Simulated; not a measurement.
**AlGaHF+ (doublet): one geometry, many settings**

What do other methods and options give for AlGaHF+ (doublet) at this geometry, and how long do they take?

Computed with an electronic-structure code, Gaussian basis. Level: the settings change from run to run.

18 further runs of the same task are left out: 7 that didn't finish, 11 set aside as unsound or not needed. Runs told in other sessions of the task aren't counted.

## 1. The system

The geometry is a PBE0/def2-TZVP stationary point (not a proven minimum) of the parent state, kept for this charge and spin. No spin-orbit coupling is included. The filled d shell of Ga may be among the frozen orbitals whatever the setting's name suggests.

4 atoms, charge 1, spin multiplicity 2.

Atoms are counted from 1 here; the program's logs count them from 0.

Bond lengths: Al1–Ga2 2.702 Å, Al1–H4 1.753 Å, Ga2–F3 1.772 Å. Angles: Ga2–Al1–H4 52.2°, Al1–Ga2–F3 147.8°.

## 2. MRCISD+Q(9,7)/STO-3G

The input, in.yaml:

```yaml
crystal:
  periodic: [false, false, false]
  atoms:
    - {symbol: Al, position_ang: [0.001288, 0.166682, 2.307639]}
    - {symbol: Ga, position_ang: [-0.000852, -0.220304, -0.366828]}
    - {symbol: F, position_ang: [0.001970, 0.498406, -1.986515]}
    - {symbol: H, position_ang: [-0.012687, 1.383044, 1.045013]}
basis:
  gaussian: {orbitals: STO-3G}
total_charge: 1
magnetization: {spin_polarized: false, initial_magnetization: 1}
hamiltonian: {pseudopotentials: {relativity: none}}
correlation: {method: fic_mrcisd_q, electrons: all, active_space: {window: {electrons: 9, orbitals: 7}}}
scf: {lower_state_search: off}
```

Launch:

```console
$ dft run in.yaml --threads 1 --pin off --events-out ev --progress --plain --max-ram 2393MiB
```

Output (excerpt; [...] marks lines left out):

```text
Functional definition: HF
  name "HF"
  cite "Fock, Z. Phys. 61, 126 (1930) doi:10.1007/BF01340294"
  parent pbe
[...]
354 factors; integrals over basis functions are off by at most 6.1e-5 eV
[...]
mean field -60909.19186794 eV, -2238.3715154136 hartree, gradient 2.2e-6 eV, S^2 0.750000; 0 other end points of the search recorded, 0 dependent functions left out
reference -60909.19186794 eV, -2238.3715154136 hartree; 27, 26 occupied and 6, 7 virtual orbitals, 354 factors
state -60910.93408145 eV, -2238.4355405792 hartree
contracted CI cycle   1: correlation 0.00000000 eV, 0.0000000000 hartree, residual 9.77e0 eV
contracted CI cycle   2: correlation -1.89412982 eV, -0.0696079871 hartree, residual 3.73e0 eV
contracted CI cycle   3: correlation -2.30918415 eV, -0.0848609521 hartree, residual 1.95e0 eV
contracted CI cycle   4: correlation -2.38171616 eV, -0.0875264544 hartree, residual 6.69e-1 eV
contracted CI cycle   5: correlation -2.39004456 eV, -0.0878325176 hartree, residual 2.28e-1 eV
contracted CI cycle   6: correlation -2.39150185 eV, -0.0878860718 hartree, residual 1.36e-1 eV
contracted CI cycle   7: correlation -2.39197304 eV, -0.0879033878 hartree, residual 7.89e-2 eV
contracted CI cycle   8: correlation -2.39218080 eV, -0.0879110231 hartree, residual 5.56e-2 eV
contracted CI cycle   9: correlation -2.39227493 eV, -0.0879144822 hartree, residual 3.73e-2 eV
contracted CI cycle  10: correlation -2.39231536 eV, -0.0879159679 hartree, residual 2.00e-2 eV
contracted CI cycle  11: correlation -2.39232500 eV, -0.0879163222 hartree, residual 1.02e-2 eV
contracted CI cycle  12: correlation -2.39232781 eV, -0.0879164254 hartree, residual 6.53e-3 eV
contracted CI cycle  13: correlation -2.39232896 eV, -0.0879164679 hartree, residual 4.13e-3 eV
contracted CI cycle  14: correlation -2.39232943 eV, -0.0879164850 hartree, residual 2.58e-3 eV
state -60910.93408145 eV, -2238.4355405792 hartree; corrected -60913.63080534 eV, -2238.5346433543 hartree
Total energy: -60913.63080534 eV, -2238.5346433543 hartree
Checks for a lower state left out: stability, starts, cluster_reference, orbital_swaps, neighbouring_geometries, increment
```

Run time: 4.1 s. Hardware: 1 thread of Arm Neoverse V1, shared host.

From the report: 735 determinants; active occupations 1.99, 1.99, 1.95, 1.90, 1.00, 0.12, 0.05.

## 3. HF (ROHF)/def2-SVP

The input, in.yaml:

```yaml
crystal:
  periodic: [false, false, false]
  atoms:
    - {symbol: Al, position_ang: [0.001288, 0.166682, 2.307639]}
    - {symbol: Ga, position_ang: [-0.000852, -0.220304, -0.366828]}
    - {symbol: F, position_ang: [0.001970, 0.498406, -1.986515]}
    - {symbol: H, position_ang: [-0.012687, 1.383044, 1.045013]}
basis:
  gaussian: {orbitals: def2-SVP}
total_charge: 1
magnetization: {spin_polarized: false, initial_magnetization: 1}
hamiltonian: {xc: hf}
accuracy: high
output: {forces: true, orbitals: {seedname: orbitals}}
```

Same command.

Output (excerpt; [...] marks lines left out):

```text
Functional definition: HF
  name "HF"
  cite "Fock, Z. Phys. 61, 126 (1930) doi:10.1007/BF01340294"
  parent pbe
[...]
1288 factors; integrals over basis functions are off by at most 4.3e-9 eV
[...]
mean field -61620.05556648 eV, -2264.4952744945 hartree, gradient 3.9e-8 eV, S^2 0.750000; 2 other end points of the search recorded, 0 dependent functions left out
[...]
reference -61620.05556648 eV, -2264.4952744945 hartree; 27, 26 occupied and 42, 43 virtual orbitals, 1288 factors
Total energy: -61620.05556648 eV, -2264.4952744945 hartree
Atom 0 at     0.001288     0.166682     2.307639 Å, force    -0.017767     1.071221    -2.287413 eV/Å
Atom 1 at    -0.000852    -0.220304    -0.366828 Å, force     0.017018    -0.523212    -1.601266 eV/Å
Atom 2 at     0.001970     0.498406    -1.986515 Å, force    -0.006564    -0.589911     1.661847 eV/Å
Atom 3 at    -0.012687     1.383044     1.045013 Å, force     0.007313     0.041902     2.226831 eV/Å
Dipole moment:    -0.000280    -0.234697     2.080012 e Å
```

It took 4.5 s on 1 thread of Arm Neoverse V1, shared host.

## 4. MP2 on UHF/cc-pVDZ

Changes to in.yaml since step 3:

```diff
@@ -8,7 +8,5 @@
 basis:
-  gaussian: {orbitals: def2-SVP}
+  gaussian: {orbitals: cc-pVDZ}
 total_charge: 1
-magnetization: {spin_polarized: false, initial_magnetization: 1}
-hamiltonian: {xc: hf}
-accuracy: high
-output: {forces: true, orbitals: {seedname: orbitals}}
+magnetization: {spin_polarized: true, initial_magnetization: 1}
+correlation: {method: mp2, electrons: outside_noble_gas}
```

The command is unchanged.

Output (excerpt; [...] marks lines left out):

```text
Functional definition: HF
  name "HF"
  cite "Fock, Z. Phys. 61, 126 (1930) doi:10.1007/BF01340294"
  parent pbe
[...]
679 factors; integrals over basis functions are off by at most 1.2e-3 eV
[...]
mean field -61630.54612271 eV, -2264.8807953249 hartree, gradient 2.8e-6 eV, S^2 0.786095; 9 other end points of the search recorded, 0 dependent functions left out
20 core orbitals not correlated, not the lowest: weight in the atoms' cores, before any rotation towards them, 0.947 or more for the frozen orbitals, at most 0.049 for the correlated occupied ones
reference -61630.54612271 eV, -2264.8807953249 hartree; 7, 6 occupied and 37, 38 virtual orbitals, 679 factors
second order -7.52625019 eV of doubles, -0.00000000 eV of singles
Total energy: -61638.07237289 eV, -2265.1573799178 hartree
```

Wall time 6 s (1 thread of Arm Neoverse V1, shared host).

From the report: ⟨S²⟩ of the determinant 0.786 (pure doublet: 0.75).

## 5. MP2 on UHF/6-31G

Changes to in.yaml since step 4:

```diff
@@ -8,3 +8,3 @@
 basis:
-  gaussian: {orbitals: cc-pVDZ}
+  gaussian: {orbitals: 6-31G}
 total_charge: 1
@@ -12 +12,2 @@
 correlation: {method: mp2, electrons: outside_noble_gas}
+output: {forces: true}
```

Same command.

Output (excerpt; [...] marks lines left out):

```text
Functional definition: HF
  name "HF"
  cite "Fock, Z. Phys. 61, 126 (1930) doi:10.1007/BF01340294"
  parent pbe
[...]
502 factors; integrals over basis functions are off by at most 3.5e-4 eV
[...]
mean field -61621.24373582 eV, -2264.5389389123 hartree, gradient 2.7e-6 eV, S^2 0.791466; 5 other end points of the search recorded, 0 dependent functions left out
20 core orbitals not correlated, not the lowest: weight in the atoms' cores, before any rotation towards them, 0.960 or more for the frozen orbitals, at most 0.033 for the correlated occupied ones
reference -61621.24373582 eV, -2264.5389389123 hartree; 7, 6 occupied and 26, 27 virtual orbitals, 502 factors
second order -4.98830378 eV of doubles, -0.00000000 eV of singles
[...]
Total energy: -61626.23203960 eV, -2264.7222556950 hartree
Atom 0 at     0.001288     0.166682     2.307639 Å, force    -0.012020     0.835639    -1.077513 eV/Å
Atom 1 at    -0.000852    -0.220304    -0.366828 Å, force     0.013426    -1.269180    -1.261967 eV/Å
Atom 2 at     0.001970     0.498406    -1.986515 Å, force    -0.003404    -0.037629     0.421601 eV/Å
Atom 3 at    -0.012687     1.383044     1.045013 Å, force     0.001998     0.471169     1.917879 eV/Å
Dipole moment:    -0.000059    -0.215841     1.995543 e Å
```

Wall time 3.9 s (1 thread of Arm Neoverse V1, shared host).

From the report: ⟨S²⟩ of the determinant 0.791 (pure doublet: 0.75).

## 6. BCCD(T) on ROHF/cc-pVDZ

Changes to in.yaml since step 5:

```diff
@@ -8,6 +8,7 @@
 basis:
-  gaussian: {orbitals: 6-31G}
+  gaussian: {orbitals: cc-pVDZ}
 total_charge: 1
-magnetization: {spin_polarized: true, initial_magnetization: 1}
-correlation: {method: mp2, electrons: outside_noble_gas}
+magnetization: {spin_polarized: false, initial_magnetization: 1}
+correlation: {method: bccd_t, electrons: outside_noble_gas}
+scf: {lower_state_search: off}
 output: {forces: true}
```

The command is unchanged.

Output (excerpt; [...] marks lines left out):

```text
Functional definition: HF
  name "HF"
  cite "Fock, Z. Phys. 61, 126 (1930) doi:10.1007/BF01340294"
  parent pbe
[...]
679 factors; integrals over basis functions are off by at most 1.2e-3 eV
[...]
mean field -61630.47923776 eV, -2264.8783373486 hartree, gradient 1.5e-6 eV, S^2 0.750000; 0 other end points of the search recorded, 0 dependent functions left out
20 core orbitals not correlated, not the lowest: weight in the atoms' cores, before any rotation towards them, 0.947 or more for the frozen orbitals, at most 0.049 for the correlated occupied ones
reference -61630.47923776 eV, -2264.8783373486 hartree; 7, 6 occupied and 37, 38 virtual orbitals, 679 factors
second order -7.55223200 eV of doubles, -0.02226735 eV of singles
cycle   1  -7.71697300 eV  change   -1.4e-1 eV  update   1.1e-1
[...]
cycle  23  -8.13546082 eV  change    1.3e-7 eV  update   5.8e-7
perturbative correction -0.25455014 eV, -0.0093545451 hartree
[...]
Total energy: -61638.86924873 eV, -2265.1866645645 hartree
Atom 0 at     0.001288     0.166682     2.307639 Å, force    -0.011293     0.773880    -1.084436 eV/Å
Atom 1 at    -0.000852    -0.220304    -0.366828 Å, force     0.011601    -0.947696    -1.107458 eV/Å
Atom 2 at     0.001970     0.498406    -1.986515 Å, force    -0.003354    -0.102040     0.531572 eV/Å
Atom 3 at    -0.012687     1.383044     1.045013 Å, force     0.003046     0.275856     1.660322 eV/Å
Dipole moment:    -0.000121    -0.173361     1.904008 e Å
Checks for a lower state left out: starts, cluster_reference, orbital_swaps, neighbouring_geometries, increment
```

Run time: 14 s. Hardware: 1 thread of Arm Neoverse V1, shared host; peak memory 0.29 GiB.

From the report: correlation -8.3900 eV; largest double amplitude 0.09.

## 7. CISDT/STO-3G

Changes to in.yaml since step 6:

```diff
@@ -8,7 +8,6 @@
 basis:
-  gaussian: {orbitals: cc-pVDZ}
+  gaussian: {orbitals: STO-3G}
 total_charge: 1
 magnetization: {spin_polarized: false, initial_magnetization: 1}
-correlation: {method: bccd_t, electrons: outside_noble_gas}
-scf: {lower_state_search: off}
-output: {forces: true}
+correlation: {active_space: {ras: {orbitals: [6, 1, 6], electrons: 13, max_holes: 3, max_particles: 3}, fixed_orbitals: true}}
+scf: {lower_state_search: full}
```

Same command.

Output (excerpt; [...] marks lines left out):

```text
Functional definition: HF
  name "HF"
  cite "Fock, Z. Phys. 61, 126 (1930) doi:10.1007/BF01340294"
  parent pbe
[...]
354 factors; integrals over basis functions are off by at most 6.1e-5 eV
[...]
mean field -60909.19186794 eV, -2238.3715154136 hartree, gradient 2.2e-6 eV, S^2 0.750000; 18 other end points of the search recorded, 0 dependent functions left out
reference -60909.19186794 eV, -2238.3715154136 hartree; 27, 26 occupied and 6, 7 virtual orbitals, 354 factors
state -60912.87506613 eV, -2238.5068704506 hartree
Total energy: -60912.87506613 eV, -2238.5068704506 hartree
```

It took 3.8 s on 1 thread of Arm Neoverse V1, shared host.

From the report: 42,039 determinants.

## 8. All runs side by side

Where basis and cores are those of an earlier UCCSDT(Q)/cc-pVDZ run (-61638.9232 eV), and the records show the same count of frozen orbitals and kind of state, the miss against it is given; a blank cell means that this couldn't be shown.

| level | correlated | functions | energy (eV) | from UCCSDT(Q) (meV) | time |
| --- | --- | --- | --- | --- | --- |
| MRCISD+Q(9,7)/STO-3G | all | 33 | -60913.6308 |  | 4.1 s |
| HF (ROHF)/def2-SVP |  | 69 | -61620.0556 |  | 4.5 s |
| MP2 on UHF/cc-pVDZ | outside noble gas | 64 | -61638.0724 | 850.8 | 6 s |
| MP2 on UHF/6-31G | outside noble gas | 53 | -61626.2320 |  | 3.9 s |
| BCCD(T) on ROHF/cc-pVDZ | outside noble gas | 64 | -61638.8692 | 53.9 | 14 s |
| CISDT/STO-3G | outside noble gas | 33 | -60912.8751 |  | 3.8 s |

## 9. Outcome

```
quantity                          value
    runs                              6
quickest            CISDT/STO-3G, 3.8 s
 slowest  BCCD(T) on ROHF/cc-pVDZ, 14 s
```

In words: Total energies in different bases, with other cores or another treatment of relativity can't be set against each other. «valence» and «outside noble gas» are the program's key words; the logs give how many orbitals each freezes, and for Ga to Kr the 3d shell needn't follow the word's plain sense. BCCD(T) on ROHF/cc-pVDZ took 4 times as long as CISDT/STO-3G; the jobs differ in more than the method. Among the correlated runs with a miss given, it spans +54 to +851 meV.
